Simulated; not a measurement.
# AlMoN3: one candidate of a structure search, part 2 of 4

Where does this trial cell of AlMoN3 go when cell and atoms are let free?

DFT PBE, scalar-relativistic, plane waves, PAW. Earlier steps stand in the parts before.

## Step 4: Another rough relaxation

The end of the coarse run is made exact in the group found at a tolerance of 0.06 Å and reduced to its primitive cell.

The input, input.yaml:

```yaml
crystal:
  lattice:
    - [3.681771864, 0.0, 0.0]
    - [0.0, 3.681771864, 0.0]
    - [0.0, 0.0, 3.681771864]
  atoms:
    - { symbol: Al, position: [0.5, 0.5, 0.5] }
    - { symbol: Mo, position: [0.0, 0.0, 0.0], spin: 1.45 }
    - { symbol: "N", position: [0.0, 0.5, 0.5], spin: -0.19 }
    - { symbol: "N", position: [0.5, 0.0, 0.5], spin: -0.19 }
    - { symbol: "N", position: [0.5, 0.5, 0.0], spin: -0.19 }
basis:
  ecutwfc: 420
kpoints:
  mp_grid: { grid: [6, 6, 6] }
hamiltonian:
  xc: pbe
scf:
  occupations: { method: gaussian, width: 0.1 }
  lower_state_search: "off"
output:
  forces: true
  stress: true
  eigenvalues: true
  populations: true
magnetization:
  spin_polarized: true
relax:
  adjacent_minimum: "off"
  f_tol: 0.04
  max_steps: 70
  cell: { stress_tol: 0.4 }
```

The run is started by

```bash
$ dft run input.yaml --threads 1 --pin off --max-ram 2560MiB --backend cpu --events-out ev --progress --plain --runs-dir out
```

Log (excerpt; [...] marks lines left out):

```text
Warning: RAYON_NUM_THREADS=1 ignored (pool sized by the plan → 1); use --threads N
[...]
Pseudopotentials: kind: paw
Pseudopotential: Al, paw, valence charge 3, recommended cutoff 420 eV (normal), Al.paw
Pseudopotential: Mo, paw, valence charge 14, recommended cutoff 420 eV (normal), Mo.paw
Pseudopotential: N, paw, valence charge 5, recommended cutoff 420 eV (normal), N.paw
Functional definition: PBE
[...]
Crystal: 5 atoms, lattice volume = 49.908 Å³
[...]
    - [0.0, 0.0, 3.681771864]
  atoms:
    - { symbol: Al, position: [0.5, 0.5, 0.5] }
    - { symbol: Mo, position: [0.0, 0.0, 0.0] }
    - { symbol: N, position: [0.0, 0.5, 0.5] }
    - { symbol: N, position: [0.5, 0.0, 0.5] }
    - { symbol: N, position: [0.5, 0.5, 0.0] }
--- Löwdin populations: 5 sites ---
  site symbol       q [e]    m [muB]
     0     Al      2.1192     0.0399
     1     Mo     12.7920     1.6180
     2      N      5.6372    -0.3581
     3      N      5.6372    -0.3581
     4      N      5.6372    -0.3581
  spilling = 0.005537 (of n_electrons = 32.000000)
```

Wall time 11 s (1 thread of Intel Xeon at 2.70GHz, shared host); peak memory 0.36 GiB.

Relaxation path:

| step | energy from step 1 (eV/cell) | largest force component (eV/Å) | pressure (GPa) | volume (Å³) |
| --- | --- | --- | --- | --- |
| 1 | 0.0000 | 0.0000 | 0.19 | 49.91 |
| 2 | 0.0000 | 0.0000 | 0.19 | 49.91 |

Step 1 is the start. Step 2 repeats the geometry before it on a plane-wave basis chosen anew for that cell, so its energy need not be comparable with the rows above.

|  | before | after | change |
| --- | --- | --- | --- |
| a (Å) | 3.682 | 3.682 | 0.0 % |
| b (Å) | 3.682 | 3.682 | 0.0 % |
| c (Å) | 3.682 | 3.682 | 0.0 % |
| volume (Å³/atom) | 9.98 | 9.98 | 0.0 % |
| shortest distance (Å) | 1.841 | 1.841 | 0.0 % |
| space group (0.01 Å) | Pm-3m | Pm-3m | same |

Forces and stress were held to the start's 48 operations: a distortion of lower symmetry was not tested.

Site by site:

| atom | moment in the atom's sphere (μB) | Löwdin electrons |
| --- | --- | --- |
| Al1 | 0.00 | 2.12 |
| Mo2 | 1.29 | 12.79 |
| N3 | -0.26 | 5.64 |
| N4 | -0.26 | 5.64 |
| N5 | -0.26 | 5.64 |

The Löwdin counts miss 0.18 of the 32 electrons, which the atomic orbitals do not span, so they are no charges.

[end of part 2 of 4]
